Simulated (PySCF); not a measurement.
**wB97X/def2-TZVPPD run of KOH (SMILES [OH][K])**

What is the energy change on altering one bond length of KOH at wB97X/def2-TZVPPD? Input form: a Python script.

The calculation is run with PySCF 2.14.0.

9 further runs of the same task are left out: 4 that didn't finish, 5 set aside as unsound or not needed.

## Step 1: The system as given

KOH has 3 atoms, charge 0, and is taken as a singlet. As SMILES, `[OH][K]`. The shape is that of a PBE0-D4/def2-TZVP optimisation.

Bond lengths: O1–K2 2.210 Å, O1–H3 0.955 Å. Angles: K2–O1–H3 180.0°.

## Step 2: A single-point energy at wB97X/def2-TZVPPD

File job.py:

```python
from pyscf import gto, dft

system = gto.M(
    atom='''
O     -0.696931     0.088439    -0.372087
K      2.947217    -0.596398     1.548442
H     -2.271073     0.385504    -1.201299
''',
    max_memory=1860,
    unit='bohr',
    verbose=4,
    charge=0,
    basis='def2-tzvppd',
)

calc0 = dft.RKS(system, xc='wb97x')
calc0.conv_tol = 1e-10
calc0.grids.level = 5
calc0.kernel()
if not calc0.converged:
    calc0 = calc0.newton().run(calc0.mo_coeff, calc0.mo_occ)

energy = calc0.e_tot
print('Final energy', energy)
```

Started as:

```console
$ OMP_NUM_THREADS=1 python job.py
```

What it wrote:

```text
PySCF version 2.14.0

[INPUT] num. atoms = 3
[INPUT] num. electrons = 28
[INPUT] charge = 0
[INPUT] spin (= nelec alpha-beta = 2S) = 0
[INPUT] symmetry False subgroup None
[INPUT] Mole.unit = bohr
[INPUT] Symbol           X                Y                Z      unit          X                Y                Z       unit  Magmom
[INPUT]  1 O     -0.368800002784   0.046799903357  -0.196899960880 AA   -0.696931000000   0.088439000000  -0.372087000000 Bohr   0.0
[INPUT]  2 K      1.559600072036  -0.315600230238   0.819400218831 AA    2.947217000000  -0.596398000000   1.548442000000 Bohr   0.0
[INPUT]  3 H     -1.201800075936   0.203999931519  -0.635700054301 AA   -2.271073000000   0.385504000000  -1.201299000000 Bohr   0.0

nuclear repulsion = 44.012769314479
number of shells = 35
number of NR pGTOs = 142
number of NR cGTOs = 93
basis = def2-tzvppd
ecp = {}

******** <class 'pyscf.dft.rks.RKS'> ********
method = RKS
initial guess = minao
damping factor = 0
level_shift factor = 0
DIIS = <class 'pyscf.scf.diis.CDIIS'>
diis_start_cycle = 1
diis_space = 8
diis_damp = 0
SCF conv_tol = 1e-10
SCF conv_tol_grad = None
SCF max_cycles = 50
direct_scf = True
direct_scf_tol = 1e-13
XC library pyscf.dft.libxc version 7.0.0
    S. Lehtola, C. Steigemann, M. J.T. Oliveira, and M. A.L. Marques.,  SoftwareX 7, 1–5 (2018)
XC functionals = wb97x
radial grids:
    Treutler-Ahlrichs [JCP 102, 346 (1995); DOI:10.1063/1.469408] (M4) radial grids

becke partition: Becke, JCP 88, 2547 (1988); DOI:10.1063/1.454033
pruning grids: <function nwchem_prune>
grids dens level: 5
symmetrized grids: False
atomic radii adjust function: <function treutler_atomic_radii_adjust>
small_rho_cutoff = 0
Set gradient conv threshold to 1e-05
Initial guess from minao.
tot grids = 109672
init E= -675.487400304228
  HOMO = -0.472768609554165  LUMO = -0.0740015772981977  gap/eV = 10.85100
cycle= 1 E= -675.588214108114  delta_E= -0.101  |g|=    1  |ddm|= 1.15
  HOMO = -0.00992762086519246  LUMO = 0.00528300766476002  gap/eV = 0.41390
cycle= 2 E= -675.306021806206  delta_E= 0.282  |g|= 1.58  |ddm|=  1.3
  HOMO = -0.27828388322988  LUMO = 0.00184199684819355  gap/eV = 7.62261
cycle= 3 E= -675.787614365042  delta_E= -0.482  |g|= 0.0622  |ddm|= 0.738
  HOMO = -0.269613721669161  LUMO = 0.00641303563535573  gap/eV = 7.51107
cycle= 4 E= -675.788861464218  delta_E= -0.00125  |g|= 0.02  |ddm|= 0.0974
  HOMO = -0.273820898871177  LUMO = 0.00643892969444023  gap/eV = 7.62626
cycle= 5 E= -675.788948379715  delta_E= -8.69e-05  |g|= 0.00627  |ddm|= 0.0329
  HOMO = -0.275467106411944  LUMO = 0.00627486367145721  gap/eV = 7.66659
cycle= 6 E= -675.788959767854  delta_E= -1.14e-05  |g|= 0.00086  |ddm|= 0.0091
  HOMO = -0.275479648274439  LUMO = 0.00610662579813764  gap/eV = 7.66235
cycle= 7 E= -675.788960196991  delta_E= -4.29e-07  |g|= 0.000202  |ddm|= 0.0016
  HOMO = -0.275462824997364  LUMO = 0.00604891856512353  gap/eV = 7.66032
cycle= 8 E= -675.788960248524  delta_E= -5.15e-08  |g|= 4.39e-05  |ddm|= 0.000525
  HOMO = -0.275447062183718  LUMO = 0.00604471301107329  gap/eV = 7.65978
cycle= 9 E= -675.788960250139  delta_E= -1.62e-09  |g|= 9.55e-06  |ddm|= 0.000157
  HOMO = -0.275445024972433  LUMO = 0.00604518271533224  gap/eV = 7.65974
cycle= 10 E= -675.788960250219  delta_E= -7.98e-11  |g|= 1.64e-06  |ddm|= 3.92e-05
  HOMO = -0.275444932270848  LUMO = 0.0060451149837143  gap/eV = 7.65973
Extra cycle  E= -675.788960250225  delta_E= -5.68e-12  |g|= 6.7e-07  |ddm|= 5.55e-06
converged SCF energy = -675.788960250225
Final energy -675.7889602502248
```

Run time: 21 s. Hardware: 1 thread of Arm Neoverse V1, shared host; peak memory 0.44 GiB.

## Step 3: The distorted shape at the same level

File mol.xyz:

```xyz
3

O     -1.332999     0.228000    -0.705049
K      1.559600    -0.315600     0.819400
H     -2.165999     0.385200    -1.143849
```

File run.py:

```python
from pyscf import gto, dft

mol = gto.M(
    atom='mol.xyz',
    basis='def2-tzvppd',
    charge=0,
    max_memory=1860,
    verbose=3,
)

calc0 = dft.RKS(mol)
calc0.xc = 'wb97x'
calc0.grids.level = 5
calc0.conv_tol = 1e-10
calc0.kernel()
if not calc0.converged:
    calc0 = calc0.newton().run(calc0.mo_coeff, calc0.mo_occ)

e_final = calc0.e_tot
print('Final energy', e_final)
```

Started as:

```console
$ OMP_NUM_THREADS=1 python run.py
```

What it wrote:

```text
converged SCF energy = -675.734563190308
Final energy -675.7345631903084
```

Wall time 14 s (1 thread of Arm Neoverse V1, shared host); peak memory 0.43 GiB.

## Step 4: Summary of results

Level: wB97X/def2-TZVPPD.

| quantity | value |
| --- | --- |
| first shape: total energy | -675.78896 Eh |
| first shape: dipole moment | 7.45 D |
| first shape: HOMO energy | -7.50 eV |
| first shape: LUMO energy | 0.16 eV |
| first shape: HOMO–LUMO gap | 7.66 eV |
| distorted shape: total energy | -675.73456 Eh |
| distorted shape: dipole moment | 13.43 D |
| distorted shape: HOMO energy | -5.97 eV |
| distorted shape: LUMO energy | -0.48 eV |
| distorted shape: HOMO–LUMO gap | 5.49 eV |
| energy change with the O1–K2 bond stretched from 2.210 to 3.315 Å | 1.480 eV |

What this shows: With the O1–K2 bond stretched from 2.210 to 3.315 Å the energy rises by 1.48 eV (34 kcal/mol). The first shape isn't relaxed at this level, so the change isn't measured from a minimum. Mulliken charges (first shape) run from -0.88 on O1 to +0.91 on K2; in a basis this large or diffuse they mean little.
